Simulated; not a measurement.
# ClH₃NOSV: a spread of methods and bases

Aim: run ClH₃NOSV under a spread of inputs, and see what each costs and gives.

Program: an electronic-structure code, Gaussian basis. Level of theory: the settings change from run to run. These are calculated values, not measurements.

### Step 1. The molecule

An earlier PBE0-D4 in a triple-zeta def2 set relaxation fixed the geometry.

SMILES `[NH2][V]([OH])(=[S])[Cl]`, 8 atoms, charge 0, spin multiplicity 1.

Atoms are counted from 1 here; the program's logs count them from 0.

Bond lengths: N1–V2 1.801 Å, N1–H6 1.008 Å, N1–H7 1.013 Å, V2–O3 1.747 Å, V2–S4 1.992 Å, V2–Cl5 2.166 Å, O3–H8 0.961 Å. Angles: V2–N1–H6 127.7°, V2–N1–H7 119.7°, H6–N1–H7 112.6°, N1–V2–O3 109.6°, N1–V2–S4 106.5°, N1–V2–Cl5 109.4°, O3–V2–S4 112.5°, O3–V2–Cl5 108.7°, S4–V2–Cl5 110.1°, V2–O3–H8 124.6°.

### Step 2. wB97X-V/STO-3G

Options: density fitting with def2-universal-jkfit, relativity set to scalar, the search for lower states set to light.

in.yaml reads:

```yaml
crystal:
  periodic: [false, false, false]
  atoms:
    - {symbol: N, position_ang: [-0.876208, 1.005856, 0.316994]}
    - {symbol: V, position_ang: [0.369872, -0.130211, -0.316341]}
    - {symbol: O, position_ang: [0.650948, -1.400422, 0.849904]}
    - {symbol: S, position_ang: [-0.327381, -0.826427, -2.047427]}
    - {symbol: Cl, position_ang: [2.223504, 0.942617, -0.636500]}
    - {symbol: H, position_ang: [-1.683527, 1.366698, -0.166259]}
    - {symbol: H, position_ang: [-0.822831, 1.324152, 1.276862]}
    - {symbol: H, position_ang: [0.557823, -2.339364, 0.666867]}
basis:
  gaussian: {orbitals: STO-3G, fitting: {mean_field: def2-universal-jkfit}}
hamiltonian: {xc: {name: wB97X-V}, pseudopotentials: {relativity: scalar}}
scf: {lower_state_search: light}
output: {forces: true}
```

The run is started by

```console
> dft run in.yaml --threads 2 --pin off --events-out ev --progress --plain --max-ram 22528MiB --backend cpu
```

The program printed, shortened:

```text
Functional definition: wB97X-V
  name "wB97X-V"
  cite "Mardirossian & Head-Gordon, Phys. Chem. Chem. Phys. 16, 9904 (2014) doi:10.1039/C3CP54374A"
  cite "Becke, J. Chem. Phys. 107, 8554 (1997) doi:10.1063/1.475007"
  cite "Vydrov & Van Voorhis, J. Chem. Phys. 133, 244103 (2010) doi:10.1063/1.3521275"
[...]
      + integral(e_c_pw_opposite_spin*poly(b97_u_opposite, cos0, cos1)) + vv10(b, c)
728 factors; integrals over basis functions are off by at most 1.2e-2 eV
728 factors; integrals over basis functions are off by at most 3.1e-7 eV
[...]
mean field -52229.54694510 eV, -1919.4004477741 hartree, gradient 2.7e-5 eV, S^2 0.000000; 0 other end points of the search recorded, 0 dependent functions left out
[...]
reference -52229.54694398 eV, -1919.4004477327 hartree; 37, 37 occupied and 12, 12 virtual orbitals, 728 factors
Total energy: -52229.54694398 eV, -1919.4004477327 hartree
Relativity: scalar
Atom 0 at    -0.876208     1.005856     0.316994 Å, force     3.138183    -2.672132    -1.312672 eV/Å
Atom 1 at     0.369872    -0.130211    -0.316341 Å, force    -1.546441    -2.312293    -0.297422 eV/Å
Atom 2 at     0.650948    -1.400422     0.849904 Å, force    -0.302434     5.698565    -2.136590 eV/Å
Atom 3 at    -0.327381    -0.826427    -2.047427 Å, force     1.297695     1.115205     3.092754 eV/Å
Atom 4 at     2.223504     0.942617    -0.636500 Å, force    -0.826711    -0.531834     0.318524 eV/Å
Atom 5 at    -1.683527     1.366698    -0.166259 Å, force    -1.268923     0.685668    -0.548063 eV/Å
Atom 6 at    -0.822831     1.324152     1.276862 Å, force    -0.216114     0.604111     1.385511 eV/Å
Atom 7 at     0.557823    -2.339364     0.666867 Å, force    -0.275255    -2.587290    -0.502042 eV/Å
Dipole moment:    -0.609245    -0.307651     0.485018 e Å
```

Wall time 3.7 s (2 threads of AMD EPYC 7R13, shared host).

Largest force 6.093 eV/Å, dipole 4.02 D.

### Step 3. PBE0-DH/def2-TZVPD

This run has unrestricted orbitals, the search for lower states set to full.

Changes to in.yaml since step 2:

```diff
@@ -12,5 +12,5 @@
 basis:
-  gaussian: {orbitals: STO-3G, fitting: {mean_field: def2-universal-jkfit}}
-hamiltonian: {xc: {name: wB97X-V}, pseudopotentials: {relativity: scalar}}
-scf: {lower_state_search: light}
-output: {forces: true}
+  gaussian: {orbitals: def2-TZVPD}
+magnetization: {spin_polarized: true, initial_magnetization: 0}
+hamiltonian: {xc: {name: PBE0-DH}}
+scf: {lower_state_search: full}
```

The command is unchanged.

The program printed, shortened:

```text
Functional definition: PBE0-DH
  name "PBE0-DH"
  cite "Brémond & Adamo, J. Chem. Phys. 135, 024106 (2011) doi:10.1063/1.3604569"
  cite "Perdew, Burke & Ernzerhof, Phys. Rev. Lett. 77, 3865 (1996) doi:10.1103/PhysRevLett.77.3865"
[...]
1674 factors; integrals over basis functions are off by at most 1.1e-3 eV
[...]
mean field -52611.97285323 eV, -1933.4543406803 hartree, gradient 3.8e-6 eV, S^2 0.000000; 12 other end points of the search recorded, 0 dependent functions left out
17 core orbitals not correlated: weight in the atoms' cores, before any rotation towards them, 1.000 or more for the frozen orbitals, at most 0.000 for the correlated occupied ones
reference -52611.97289228 eV, -1933.4543421154 hartree; 20, 20 occupied and 207, 207 virtual orbitals, 1674 factors
second order -52.44263663 eV of doubles, -0.00000000 eV of singles
Total energy: -52618.52822186 eV, -1933.6952460340 hartree
```

Wall time 2.1 min (2 threads of AMD EPYC 7R13, shared host); peak memory 1.2 GiB.

⟨S²⟩ 0.000.

### Step 4. wB97M-V/def2-TZVP

Set apart from the defaults: high accuracy.

Changes to in.yaml since step 3:

```diff
@@ -12,5 +12,5 @@
 basis:
-  gaussian: {orbitals: def2-TZVPD}
-magnetization: {spin_polarized: true, initial_magnetization: 0}
-hamiltonian: {xc: {name: PBE0-DH}}
-scf: {lower_state_search: full}
+  gaussian: {orbitals: def2-TZVP}
+hamiltonian: {xc: {name: wB97M-V}}
+accuracy: high
+output: {forces: true}
```

Same command.

The program printed, shortened:

```text
Functional definition: wB97M-V
  name "wB97M-V"
  cite "Mardirossian & Head-Gordon, J. Chem. Phys. 144, 214110 (2016) doi:10.1063/1.4952647"
  cite "Becke, J. Chem. Phys. 107, 8554 (1997) doi:10.1063/1.475007"
  cite "Vydrov & Van Voorhis, J. Chem. Phys. 133, 244103 (2010) doi:10.1063/1.3521275"
  # Of w^i u^j: cxij and so on, Table III.
[...]
  gx(w, u) = 1 - cx + cx01*u + cx10*w
  gss(w, u) = css00 + css04*u^4 + css10*w + css20*w^2 + css43*w^4*u^3
  gos(w, u) = cos00 + cos10*w + (cos20 + cos21*u)*w^2 + (cos60 + cos61*u)*w^6
[...]
      + integral(e_c_pw_mod_opposite_spin*gos(b97_w_opposite, b97_u_opposite)) + vv10(b, c)
3507 factors; integrals over basis functions are off by at most 5.2e-9 eV
506 factors; integrals over basis functions are off by at most 2.7e-9 eV
[...]
reference -52633.48763957 eV, -1934.2449944948 hartree; 37, 37 occupied and 162, 162 virtual orbitals, 3507 factors
Total energy: -52633.48763957 eV, -1934.2449944948 hartree
Atom 0 at    -0.876208     1.005856     0.316994 Å, force     0.019240    -0.010873    -0.014943 eV/Å
Atom 1 at     0.369872    -0.130211    -0.316341 Å, force    -0.291438    -0.156618    -0.382288 eV/Å
Atom 2 at     0.650948    -1.400422     0.849904 Å, force     0.019024     0.040247     0.022438 eV/Å
Atom 3 at    -0.327381    -0.826427    -2.047427 Å, force     0.166141     0.159360     0.386486 eV/Å
Atom 4 at     2.223504     0.942617    -0.636500 Å, force     0.085136     0.045689    -0.014384 eV/Å
Atom 5 at    -1.683527     1.366698    -0.166259 Å, force    -0.001328    -0.002796    -0.002078 eV/Å
Atom 6 at    -0.822831     1.324152     1.276862 Å, force     0.009609    -0.006789     0.004062 eV/Å
Atom 7 at     0.557823    -2.339364     0.666867 Å, force    -0.006385    -0.068220     0.000707 eV/Å
Dipole moment:    -0.540423    -0.103380     0.320722 e Å
```

It took 97 s on 2 threads of AMD EPYC 7R13, shared host; peak memory 1.8 GiB.

Largest force 0.506 eV/Å, dipole 3.06 D.

### Step 5. wB97X-V/aug-pcseg-2

This run has atoms shaken by 0.08 Å, finite nuclei, high accuracy.

in.yaml reads:

```yaml
crystal:
  periodic: [false, false, false]
  atoms:
    - {symbol: N, position_ang: [-0.914801, 0.871283, 0.348715]}
    - {symbol: V, position_ang: [0.392199, -0.223337, -0.220328]}
    - {symbol: O, position_ang: [0.675240, -1.334757, 0.887015]}
    - {symbol: S, position_ang: [-0.236245, -0.832315, -1.926825]}
    - {symbol: Cl, position_ang: [2.099086, 1.012722, -0.603730]}
    - {symbol: H, position_ang: [-1.653118, 1.341456, -0.172337]}
    - {symbol: H, position_ang: [-0.819025, 1.485242, 1.224780]}
    - {symbol: H, position_ang: [0.578603, -2.274324, 0.739427]}
basis:
  gaussian: {orbitals: aug-pcseg-2, nuclear_model: gaussian}
hamiltonian: {xc: {name: wB97X-V}}
accuracy: high
output: {forces: true}
```

The run is started by

```console
> dft run in.yaml --threads 2 --pin off --events-out ev --progress --plain --max-ram 22528MiB --backend cuda --devices 0, --max-vram 18GiB
```

The program printed, shortened:

```text
Functional definition: wB97X-V
  name "wB97X-V"
  cite "Mardirossian & Head-Gordon, Phys. Chem. Chem. Phys. 16, 9904 (2014) doi:10.1039/C3CP54374A"
  cite "Becke, J. Chem. Phys. 107, 8554 (1997) doi:10.1063/1.475007"
  cite "Vydrov & Van Voorhis, J. Chem. Phys. 133, 244103 (2010) doi:10.1063/1.3521275"
[...]
      + integral(e_c_pw_opposite_spin*poly(b97_u_opposite, cos0, cos1)) + vv10(b, c)
5369 factors; integrals over basis functions are off by at most 4.2e-9 eV
858 factors; integrals over basis functions are off by at most 2.5e-9 eV
[...]
mean field -52629.35067983 eV, -1934.0929640285 hartree, gradient 4.4e-8 eV, S^2 0.000000; 0 other end points of the search recorded, 0 dependent functions left out
[...]
reference -52629.35067948 eV, -1934.0929640157 hartree; 37, 37 occupied and 305, 305 virtual orbitals, 5369 factors
Total energy: -52629.35067948 eV, -1934.0929640157 hartree
Atom 0 at    -0.914801     0.871283     0.348715 Å, force    -0.861679     2.494986     1.994958 eV/Å
Atom 1 at     0.392199    -0.223337    -0.220328 Å, force    -0.899863     5.923128    -2.899498 eV/Å
Atom 2 at     0.675240    -1.334757     0.887015 Å, force     1.254959    -4.789656     4.473091 eV/Å
Atom 3 at    -0.236245    -0.832315    -1.926825 Å, force    -0.830461    -1.271680    -2.122261 eV/Å
Atom 4 at     2.099086     1.012722    -0.603730 Å, force     0.812079     0.335533     0.036750 eV/Å
Atom 5 at    -1.653118     1.341456    -0.172337 Å, force     0.286400    -0.553024    -0.233525 eV/Å
Atom 6 at    -0.819025     1.485242     1.224780 Å, force     0.174687    -1.645291    -1.454487 eV/Å
Atom 7 at     0.578603    -2.274324     0.739427 Å, force     0.063878    -0.493996     0.204971 eV/Å
Dipole moment:    -0.418555    -0.218334     0.387651 e Å
```

Run time: 18 s. Hardware: 1 × H100 (card shared with other runs) with 2 threads of AMD EPYC 7R13, shared host; peak host memory 1.6 GiB.

Largest force 6.673 eV/Å, dipole 2.93 D.

### Step 6. r2SCAN/pcseg-2

Options: the search for lower states set to full.

in.yaml reads:

```yaml
crystal:
  periodic: [false, false, false]
  atoms:
    - {symbol: N, position_ang: [-0.876208, 1.005856, 0.316994]}
    - {symbol: V, position_ang: [0.369872, -0.130211, -0.316341]}
    - {symbol: O, position_ang: [0.650948, -1.400422, 0.849904]}
    - {symbol: S, position_ang: [-0.327381, -0.826427, -2.047427]}
    - {symbol: Cl, position_ang: [2.223504, 0.942617, -0.636500]}
    - {symbol: H, position_ang: [-1.683527, 1.366698, -0.166259]}
    - {symbol: H, position_ang: [-0.822831, 1.324152, 1.276862]}
    - {symbol: H, position_ang: [0.557823, -2.339364, 0.666867]}
basis:
  gaussian: {orbitals: pcseg-2}
hamiltonian: {xc: {name: r2SCAN}}
scf: {lower_state_search: full}
output: {forces: true}
```

The run is started by

```console
> dft run in.yaml --threads 2 --pin off --events-out ev --progress --plain --max-ram 22528MiB --backend cpu
```

The program printed, shortened:

```text
Functional definition: r2SCAN
  name "r2SCAN"
  cite "Furness, Kaplan, Ning, Perdew & Sun, J. Phys. Chem. Lett. 11, 8208 (2020) doi:10.1021/acs.jpclett.0c02405"
  cite "Furness, Kaplan, Ning, Perdew & Sun, J. Phys. Chem. Lett. 11, 9248 (2020) doi:10.1021/acs.jpclett.0c03077"
  parent r2scan
[...]
1429 factors; their error is unknown
[...]
mean field -52635.88526896 eV, -1934.3331057497 hartree, gradient 2.5e-5 eV, S^2 0.000000; 2 other end points of the search recorded, 0 dependent functions left out
[...]
reference -52635.88527981 eV, -1934.3331061485 hartree; 37, 37 occupied and 189, 189 virtual orbitals, 1429 factors
Total energy: -52635.88527981 eV, -1934.3331061485 hartree
Atom 0 at    -0.876208     1.005856     0.316994 Å, force    -0.275879     0.239204     0.162318 eV/Å
Atom 1 at     0.369872    -0.130211    -0.316341 Å, force     0.326912     0.175477     0.080524 eV/Å
Atom 2 at     0.650948    -1.400422     0.849904 Å, force     0.071489    -0.277536     0.315999 eV/Å
Atom 3 at    -0.327381    -0.826427    -2.047427 Å, force    -0.233325    -0.245537    -0.578035 eV/Å
Atom 4 at     2.223504     0.942617    -0.636500 Å, force     0.165297     0.092640    -0.008658 eV/Å
Atom 5 at    -1.683527     1.366698    -0.166259 Å, force    -0.030873     0.026271     0.016095 eV/Å
Atom 6 at    -0.822831     1.324152     1.276862 Å, force    -0.018192     0.026109     0.015954 eV/Å
Atom 7 at     0.557823    -2.339364     0.666867 Å, force    -0.005428    -0.036629    -0.004197 eV/Å
Dipole moment:    -0.510377    -0.089520     0.378788 e Å
```

Wall time 13 s (2 threads of AMD EPYC 7R13, shared host).

Largest force 0.670 eV/Å, dipole 3.08 D.

[end of part 1 of 2]
